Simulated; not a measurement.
# GaH (triplet): PBE0, B3LYP, r2SCAN0 over a scan of the distance Ga1–H2, cc-pVQZ, part 2 of 3

Gaussian basis; cc-pVQZ, all electrons in the functionals.

### 11 PBE0, 4.370 Å

Input file in.yaml:

```yaml
crystal:
  periodic: [false, false, false]
  atoms:
    - {symbol: Ga, position_ang: [0.000000, 0.000000, 0.000000]}
    - {symbol: H, position_ang: [0.000000, 0.000000, 4.370000]}
basis:
  gaussian: {orbitals: cc-pVQZ}
magnetization: {spin_polarized: true, initial_magnetization: 2}
hamiltonian: {xc: {name: PBE0}}
output: {orbitals: {seedname: orbitals}}
```

Run with:

```bash
dft run in.yaml --threads 1 --pin off --events-out ev --progress --plain --max-ram 2393MiB
```

Log, cut to the lines that bear on the results:

```text
Functional definition: PBE0
  name "PBE0"
  cite "Adamo & Barone, J. Chem. Phys. 110, 6158 (1999) doi:10.1063/1.478522"
  cite "Perdew, Burke & Ernzerhof, Phys. Rev. Lett. 77, 3865 (1996) doi:10.1103/PhysRevLett.77.3865"
  parent pbe
[...]
568 factors; their error is unknown
[...]
mean field -52384.47216055 eV, -1925.0938444295 hartree, gradient 6.0e-6 eV, S^2 2.003799; 5 other end points of the search recorded, 0 dependent functions left out
reference -52384.47219522 eV, -1925.0938457040 hartree; 17, 15 occupied and 81, 83 virtual orbitals, 568 factors
Total energy: -52384.47219522 eV, -1925.0938457040 hartree
```

Run time: 7.5 s. Hardware: 1 thread of Arm Neoverse V2, shared host.

From the report: ⟨S²⟩ of the determinant 2.004 (pure triplet: 2.00).

From 1.607 Å: +0.885 eV.

The fields below are evaluated on a grid from the run's orbitals.

Frontier orbitals at PBE0/cc-pVQZ (alpha spin), with the share of their density that lies nearest to each atom:

```
orbital  energy (eV)   lies on
 HOMO-1        -9.25   H2 99 %
   HOMO        -3.79  Ga1 99 %
   LUMO        -1.92  Ga1 99 %
```

ELF in a plane through or near 2 of the atoms.

Ten even steps from ' ' (0.00) to '@' (1.00):
```
      ..==**##%%%%##**==..                              
    ..--##%%@@@@@@@@%%**::                              
    ::++%%@@@@@@@@@@@@%%==..                            
    --**%%@@@@@@@@@@@@%%++::        ..====--..          
    ==**%%@@@@@@@@@@@@%%++::        --**##++--..        
    --**%%%%%%####%%%%%%++..      ==%%@@@@@@%%++        
    --++##**++----++####==..    ::%%@@@@@@@@@@%%..      
    ::==++--::::::::==++--..    ++@@@@@@@@@@@@@@++      
    ..----..::****::::--::      %%@@@@@@@@@@@@@@##..    
    ..--::..==--++::..--::      %%@@@@@@@@@@@@@@##..    
    ..--::..==::==::..--::      %%@@@@@@@@@@@@@@##..    
    ..----..::##**::::--::      %%@@@@@@@@@@@@@@##..    
    ::==++--::::::::==++--..    ++@@@@@@@@@@@@@@++      
    --++##**++----++**##==..    ::%%@@@@@@@@@@%%::      
    --**%%%%%%####%%%%%%++..      ==%%@@@@@@%%++        
    ==**%%@@@@@@@@@@@@%%++::        --####**--..        
    --**%%@@@@@@@@@@@@%%++::        ..====--..          
    ::++%%@@@@@@@@@@@@%%==..                            
    ..--##%%@@@@@@@@%%**::                              
      ..++**##%%%%##**==..                              
```
The map spans 9.6 Å across and 5.2 Å up, centred on the molecule. Atoms in the plane (x, y in Å): Ga1 (-2.2, 0.0), H2 (2.2, 0.0).

log10 of the density (e/Å³) in the same plane.

Ten even steps from '0' (-4.0) to '9' (2.0):
```
0112223333222110000000000000
1122333333332211000110000000
1123334444332211111111110000
1223344444433221122222211000
1223444444443221222332221000
1233445555443322233333321100
1233455655543322334444332100
1234556666543322344554432100
1234557886553322345665432200
1234568997554322345665442210
1234568997554322345665442210
1234557886553322345665432200
1234556776543322344554432100
1233455655543322334444332100
1233445555443322233333321100
1223444444433221222222221000
1223344444433221122222211000
1123334444332211111111110000
1122333333332211000110000000
0112223333222110000000000000
```
The map spans 9.6 Å across and 5.2 Å up, centred on the molecule. Atoms in the plane (x, y in Å): Ga1 (-2.2, 0.0), H2 (2.2, 0.0).

On the surface of density 0.002 e/bohr³ the electrostatic potential runs from -0.85 to 1.89 V.

The spin density lies nearest to H2 50 %; Ga1 50 %.

### 12 PBE0, 5.369 Å

Edit in.yaml of step 11 so:

```diff
@@ -4,3 +4,3 @@
     - {symbol: Ga, position_ang: [0.000000, 0.000000, 0.000000]}
-    - {symbol: H, position_ang: [0.000000, 0.000000, 4.370000]}
+    - {symbol: H, position_ang: [0.000000, 0.000000, 5.369000]}
 basis:
```

Launched as before.

Log, cut to the lines that bear on the results:

```text
Functional definition: PBE0
  name "PBE0"
  cite "Adamo & Barone, J. Chem. Phys. 110, 6158 (1999) doi:10.1063/1.478522"
  cite "Perdew, Burke & Ernzerhof, Phys. Rev. Lett. 77, 3865 (1996) doi:10.1103/PhysRevLett.77.3865"
  parent pbe
[...]
568 factors; their error is unknown
[...]
mean field -52384.46872380 eV, -1925.0937181314 hartree, gradient 7.2e-6 eV, S^2 2.003796; 5 other end points of the search recorded, 0 dependent functions left out
reference -52384.46876027 eV, -1925.0937194716 hartree; 17, 15 occupied and 81, 83 virtual orbitals, 568 factors
Total energy: -52384.46876027 eV, -1925.0937194716 hartree
```

Wall time 12 s (1 thread of Arm Neoverse V2, shared host).

From the report: ⟨S²⟩ of the determinant 2.004 (pure triplet: 2.00).

From 1.607 Å: +0.888 eV.

### 13 B3LYP, 1.298 Å

Input file in.yaml:

```yaml
crystal:
  periodic: [false, false, false]
  atoms:
    - {symbol: Ga, position_ang: [0.000000, 0.000000, 0.000000]}
    - {symbol: H, position_ang: [0.000000, 0.000000, 1.298000]}
basis:
  gaussian: {orbitals: cc-pVQZ}
magnetization: {spin_polarized: true, initial_magnetization: 2}
hamiltonian: {xc: {name: B3LYP}}
```

The command is unchanged.

Log, cut to the lines that bear on the results:

```text
Functional definition: B3LYP
  name "B3LYP"
  cite "Stephens, Devlin, Chabalowski & Frisch, J. Phys. Chem. 98, 11623 (1994) doi:10.1021/j100096a001"
  cite "Becke, Phys. Rev. A 38, 3098 (1988) doi:10.1103/PhysRevA.38.3098"
  cite "Lee, Yang & Parr, Phys. Rev. B 37, 785 (1988) doi:10.1103/PhysRevB.37.785"
  cite "Vosko, Wilk & Nusair, Can. J. Phys. 58, 1200 (1980) doi:10.1139/p80-159"
[...]
556 factors; their error is unknown
[...]
mean field -52392.86380461 eV, -1925.4022316608 hartree, gradient 6.2e-6 eV, S^2 2.002254; 1 other end points of the search recorded, 0 dependent functions left out
reference -52392.86398492 eV, -1925.4022382870 hartree; 17, 15 occupied and 81, 83 virtual orbitals, 556 factors
Total energy: -52392.86398492 eV, -1925.4022382870 hartree
```

Wall time 2.3 s (1 thread of Arm Neoverse V2, shared host).

From the report: ⟨S²⟩ of the determinant 2.002 (pure triplet: 2.00).

### 14 B3LYP, 1.475 Å

Edit in.yaml of step 13 so:

```diff
@@ -4,3 +4,3 @@
     - {symbol: Ga, position_ang: [0.000000, 0.000000, 0.000000]}
-    - {symbol: H, position_ang: [0.000000, 0.000000, 1.298000]}
+    - {symbol: H, position_ang: [0.000000, 0.000000, 1.475000]}
 basis:
```

The command is unchanged.

Log, cut to the lines that bear on the results:

```text
Functional definition: B3LYP
  name "B3LYP"
  cite "Stephens, Devlin, Chabalowski & Frisch, J. Phys. Chem. 98, 11623 (1994) doi:10.1021/j100096a001"
  cite "Becke, Phys. Rev. A 38, 3098 (1988) doi:10.1103/PhysRevA.38.3098"
  cite "Lee, Yang & Parr, Phys. Rev. B 37, 785 (1988) doi:10.1103/PhysRevB.37.785"
  cite "Vosko, Wilk & Nusair, Can. J. Phys. 58, 1200 (1980) doi:10.1139/p80-159"
[...]
556 factors; their error is unknown
[...]
mean field -52393.58703325 eV, -1925.4288098231 hartree, gradient 4.6e-5 eV, S^2 2.003566; 1 other end points of the search recorded, 0 dependent functions left out
reference -52393.58721710 eV, -1925.4288165794 hartree; 17, 15 occupied and 81, 83 virtual orbitals, 556 factors
Total energy: -52393.58721710 eV, -1925.4288165794 hartree
```

Wall time 2.4 s (1 thread of Arm Neoverse V2, shared host).

From the report: ⟨S²⟩ of the determinant 2.004 (pure triplet: 2.00).

### 15 B3LYP, 1.607 Å

Edit in.yaml of step 14 so:

```diff
@@ -4,3 +4,3 @@
     - {symbol: Ga, position_ang: [0.000000, 0.000000, 0.000000]}
-    - {symbol: H, position_ang: [0.000000, 0.000000, 1.475000]}
+    - {symbol: H, position_ang: [0.000000, 0.000000, 1.606800]}
 basis:
```

Same command.

Log, cut to the lines that bear on the results:

```text
Functional definition: B3LYP
  name "B3LYP"
  cite "Stephens, Devlin, Chabalowski & Frisch, J. Phys. Chem. 98, 11623 (1994) doi:10.1021/j100096a001"
  cite "Becke, Phys. Rev. A 38, 3098 (1988) doi:10.1103/PhysRevA.38.3098"
  cite "Lee, Yang & Parr, Phys. Rev. B 37, 785 (1988) doi:10.1103/PhysRevB.37.785"
  cite "Vosko, Wilk & Nusair, Can. J. Phys. 58, 1200 (1980) doi:10.1139/p80-159"
[...]
556 factors; their error is unknown
[...]
mean field -52393.70661795 eV, -1925.4332044798 hartree, gradient 3.8e-5 eV, S^2 2.005254; 1 other end points of the search recorded, 0 dependent functions left out
reference -52393.70680370 eV, -1925.4332113059 hartree; 17, 15 occupied and 81, 83 virtual orbitals, 556 factors
Total energy: -52393.70680370 eV, -1925.4332113059 hartree
```

It took 2.2 s on 1 thread of Arm Neoverse V2, shared host.

From the report: ⟨S²⟩ of the determinant 2.005 (pure triplet: 2.00).

### 16 B3LYP, 1.744 Å

Edit in.yaml of step 15 so:

```diff
@@ -4,3 +4,3 @@
     - {symbol: Ga, position_ang: [0.000000, 0.000000, 0.000000]}
-    - {symbol: H, position_ang: [0.000000, 0.000000, 1.606800]}
+    - {symbol: H, position_ang: [0.000000, 0.000000, 1.744000]}
 basis:
```

Launched as before.

Log, cut to the lines that bear on the results:

```text
Functional definition: B3LYP
  name "B3LYP"
  cite "Stephens, Devlin, Chabalowski & Frisch, J. Phys. Chem. 98, 11623 (1994) doi:10.1021/j100096a001"
  cite "Becke, Phys. Rev. A 38, 3098 (1988) doi:10.1103/PhysRevA.38.3098"
  cite "Lee, Yang & Parr, Phys. Rev. B 37, 785 (1988) doi:10.1103/PhysRevB.37.785"
  cite "Vosko, Wilk & Nusair, Can. J. Phys. 58, 1200 (1980) doi:10.1139/p80-159"
[...]
556 factors; their error is unknown
[...]
mean field -52393.65124805 eV, -1925.4311696737 hartree, gradient 4.0e-5 eV, S^2 2.007627; 1 other end points of the search recorded, 0 dependent functions left out
reference -52393.65143520 eV, -1925.4311765510 hartree; 17, 15 occupied and 81, 83 virtual orbitals, 556 factors
Total energy: -52393.65143520 eV, -1925.4311765510 hartree
```

It took 2.4 s on 1 thread of Arm Neoverse V2, shared host.

From the report: ⟨S²⟩ of the determinant 2.008 (pure triplet: 2.00).

From 1.607 Å: +0.055 eV.

### 17 B3LYP, 1.914 Å

Edit in.yaml of step 16 so:

```diff
@@ -4,3 +4,3 @@
     - {symbol: Ga, position_ang: [0.000000, 0.000000, 0.000000]}
-    - {symbol: H, position_ang: [0.000000, 0.000000, 1.744000]}
+    - {symbol: H, position_ang: [0.000000, 0.000000, 1.914000]}
 basis:
```

Same command.

Log, cut to the lines that bear on the results:

```text
Functional definition: B3LYP
  name "B3LYP"
  cite "Stephens, Devlin, Chabalowski & Frisch, J. Phys. Chem. 98, 11623 (1994) doi:10.1021/j100096a001"
  cite "Becke, Phys. Rev. A 38, 3098 (1988) doi:10.1103/PhysRevA.38.3098"
  cite "Lee, Yang & Parr, Phys. Rev. B 37, 785 (1988) doi:10.1103/PhysRevB.37.785"
  cite "Vosko, Wilk & Nusair, Can. J. Phys. 58, 1200 (1980) doi:10.1139/p80-159"
[...]
556 factors; their error is unknown
[...]
mean field -52393.48522054 eV, -1925.4250682750 hartree, gradient 1.1e-5 eV, S^2 2.010511; 1 other end points of the search recorded, 0 dependent functions left out
reference -52393.48541050 eV, -1925.4250752558 hartree; 17, 15 occupied and 81, 83 virtual orbitals, 556 factors
Total energy: -52393.48541050 eV, -1925.4250752558 hartree
```

Run time: 2.5 s. Hardware: 1 thread of Arm Neoverse V2, shared host.

From the report: ⟨S²⟩ of the determinant 2.011 (pure triplet: 2.00).

From 1.607 Å: +0.221 eV.

### 18 B3LYP, 2.249 Å

Edit in.yaml of step 17 so:

```diff
@@ -4,3 +4,3 @@
     - {symbol: Ga, position_ang: [0.000000, 0.000000, 0.000000]}
-    - {symbol: H, position_ang: [0.000000, 0.000000, 1.914000]}
+    - {symbol: H, position_ang: [0.000000, 0.000000, 2.249000]}
 basis:
```

Launched as before.

Log, cut to the lines that bear on the results:

```text
Functional definition: B3LYP
  name "B3LYP"
  cite "Stephens, Devlin, Chabalowski & Frisch, J. Phys. Chem. 98, 11623 (1994) doi:10.1021/j100096a001"
  cite "Becke, Phys. Rev. A 38, 3098 (1988) doi:10.1103/PhysRevA.38.3098"
  cite "Lee, Yang & Parr, Phys. Rev. B 37, 785 (1988) doi:10.1103/PhysRevB.37.785"
  cite "Vosko, Wilk & Nusair, Can. J. Phys. 58, 1200 (1980) doi:10.1139/p80-159"
[...]
556 factors; their error is unknown
[...]
mean field -52393.17888493 eV, -1925.4138106489 hartree, gradient 1.3e-5 eV, S^2 2.010529; 2 other end points of the search recorded, 0 dependent functions left out
reference -52393.17907712 eV, -1925.4138177119 hartree; 17, 15 occupied and 81, 83 virtual orbitals, 556 factors
Total energy: -52393.17907712 eV, -1925.4138177119 hartree
```

It took 2.5 s on 1 thread of Arm Neoverse V2, shared host.

From the report: ⟨S²⟩ of the determinant 2.011 (pure triplet: 2.00).

From 1.607 Å: +0.528 eV.

### 19 B3LYP, 2.620 Å

Edit in.yaml of step 18 so:

```diff
@@ -4,3 +4,3 @@
     - {symbol: Ga, position_ang: [0.000000, 0.000000, 0.000000]}
-    - {symbol: H, position_ang: [0.000000, 0.000000, 2.249000]}
+    - {symbol: H, position_ang: [0.000000, 0.000000, 2.620000]}
 basis:
```

The command is unchanged.

Log, cut to the lines that bear on the results:

```text
Functional definition: B3LYP
  name "B3LYP"
  cite "Stephens, Devlin, Chabalowski & Frisch, J. Phys. Chem. 98, 11623 (1994) doi:10.1021/j100096a001"
  cite "Becke, Phys. Rev. A 38, 3098 (1988) doi:10.1103/PhysRevA.38.3098"
  cite "Lee, Yang & Parr, Phys. Rev. B 37, 785 (1988) doi:10.1103/PhysRevB.37.785"
  cite "Vosko, Wilk & Nusair, Can. J. Phys. 58, 1200 (1980) doi:10.1139/p80-159"
[...]
556 factors; their error is unknown
[...]
mean field -52393.01361029 eV, -1925.4077369179 hartree, gradient 3.3e-5 eV, S^2 2.005676; 2 other end points of the search recorded, 0 dependent functions left out
reference -52393.01380697 eV, -1925.4077441460 hartree; 17, 15 occupied and 81, 83 virtual orbitals, 556 factors
Total energy: -52393.01380697 eV, -1925.4077441460 hartree
```

Wall time 2.6 s (1 thread of Arm Neoverse V2, shared host).

From the report: ⟨S²⟩ of the determinant 2.006 (pure triplet: 2.00).

From 1.607 Å: +0.693 eV.

### 20 B3LYP, 3.002 Å

Edit in.yaml of step 19 so:

```diff
@@ -4,3 +4,3 @@
     - {symbol: Ga, position_ang: [0.000000, 0.000000, 0.000000]}
-    - {symbol: H, position_ang: [0.000000, 0.000000, 2.620000]}
+    - {symbol: H, position_ang: [0.000000, 0.000000, 3.002000]}
 basis:
```

Same command.

Log, cut to the lines that bear on the results:

```text
Functional definition: B3LYP
  name "B3LYP"
  cite "Stephens, Devlin, Chabalowski & Frisch, J. Phys. Chem. 98, 11623 (1994) doi:10.1021/j100096a001"
  cite "Becke, Phys. Rev. A 38, 3098 (1988) doi:10.1103/PhysRevA.38.3098"
  cite "Lee, Yang & Parr, Phys. Rev. B 37, 785 (1988) doi:10.1103/PhysRevB.37.785"
  cite "Vosko, Wilk & Nusair, Can. J. Phys. 58, 1200 (1980) doi:10.1139/p80-159"
[...]
556 factors; their error is unknown
[...]
mean field -52392.95005203 eV, -1925.4054011949 hartree, gradient 6.3e-6 eV, S^2 2.003335; 6 other end points of the search recorded, 0 dependent functions left out
reference -52392.95025163 eV, -1925.4054085302 hartree; 17, 15 occupied and 81, 83 virtual orbitals, 556 factors
Total energy: -52392.95025163 eV, -1925.4054085302 hartree
```

Wall time 5.5 s (1 thread of Arm Neoverse V2, shared host).

From the report: ⟨S²⟩ of the determinant 2.003 (pure triplet: 2.00).

From 1.607 Å: +0.757 eV.

### 21 B3LYP, 3.474 Å

Edit in.yaml of step 20 so:

```diff
@@ -4,3 +4,3 @@
     - {symbol: Ga, position_ang: [0.000000, 0.000000, 0.000000]}
-    - {symbol: H, position_ang: [0.000000, 0.000000, 3.002000]}
+    - {symbol: H, position_ang: [0.000000, 0.000000, 3.474000]}
 basis:
```

The command is unchanged.

Log, cut to the lines that bear on the results:

```text
Functional definition: B3LYP
  name "B3LYP"
  cite "Stephens, Devlin, Chabalowski & Frisch, J. Phys. Chem. 98, 11623 (1994) doi:10.1021/j100096a001"
  cite "Becke, Phys. Rev. A 38, 3098 (1988) doi:10.1103/PhysRevA.38.3098"
  cite "Lee, Yang & Parr, Phys. Rev. B 37, 785 (1988) doi:10.1103/PhysRevB.37.785"
  cite "Vosko, Wilk & Nusair, Can. J. Phys. 58, 1200 (1980) doi:10.1139/p80-159"
[...]
556 factors; their error is unknown
[...]
mean field -52392.92149658 eV, -1925.4043518018 hartree, gradient 1.9e-6 eV, S^2 2.002640; 6 other end points of the search recorded, 0 dependent functions left out
reference -52392.92170363 eV, -1925.4043594105 hartree; 17, 15 occupied and 81, 83 virtual orbitals, 556 factors
Total energy: -52392.92170363 eV, -1925.4043594105 hartree
```

It took 6.5 s on 1 thread of Arm Neoverse V2, shared host.

From the report: ⟨S²⟩ of the determinant 2.003 (pure triplet: 2.00).

From 1.607 Å: +0.785 eV.

### 22 B3LYP, 4.370 Å

Edit in.yaml of step 21 so:

```diff
@@ -4,3 +4,3 @@
     - {symbol: Ga, position_ang: [0.000000, 0.000000, 0.000000]}
-    - {symbol: H, position_ang: [0.000000, 0.000000, 3.474000]}
+    - {symbol: H, position_ang: [0.000000, 0.000000, 4.370000]}
 basis:
```

Launched as before.

Log, cut to the lines that bear on the results:

```text
Functional definition: B3LYP
  name "B3LYP"
  cite "Stephens, Devlin, Chabalowski & Frisch, J. Phys. Chem. 98, 11623 (1994) doi:10.1021/j100096a001"
  cite "Becke, Phys. Rev. A 38, 3098 (1988) doi:10.1103/PhysRevA.38.3098"
  cite "Lee, Yang & Parr, Phys. Rev. B 37, 785 (1988) doi:10.1103/PhysRevB.37.785"
  cite "Vosko, Wilk & Nusair, Can. J. Phys. 58, 1200 (1980) doi:10.1139/p80-159"
[...]
556 factors; their error is unknown
[...]
mean field -52392.90928695 eV, -1925.4039031059 hartree, gradient 8.6e-6 eV, S^2 2.002437; 5 other end points of the search recorded, 0 dependent functions left out
reference -52392.90951670 eV, -1925.4039115493 hartree; 17, 15 occupied and 81, 83 virtual orbitals, 556 factors
Total energy: -52392.90951670 eV, -1925.4039115493 hartree
```

Run time: 7.5 s. Hardware: 1 thread of Arm Neoverse V2, shared host.

From the report: ⟨S²⟩ of the determinant 2.002 (pure triplet: 2.00).

From 1.607 Å: +0.797 eV.

[end of part 2 of 3]
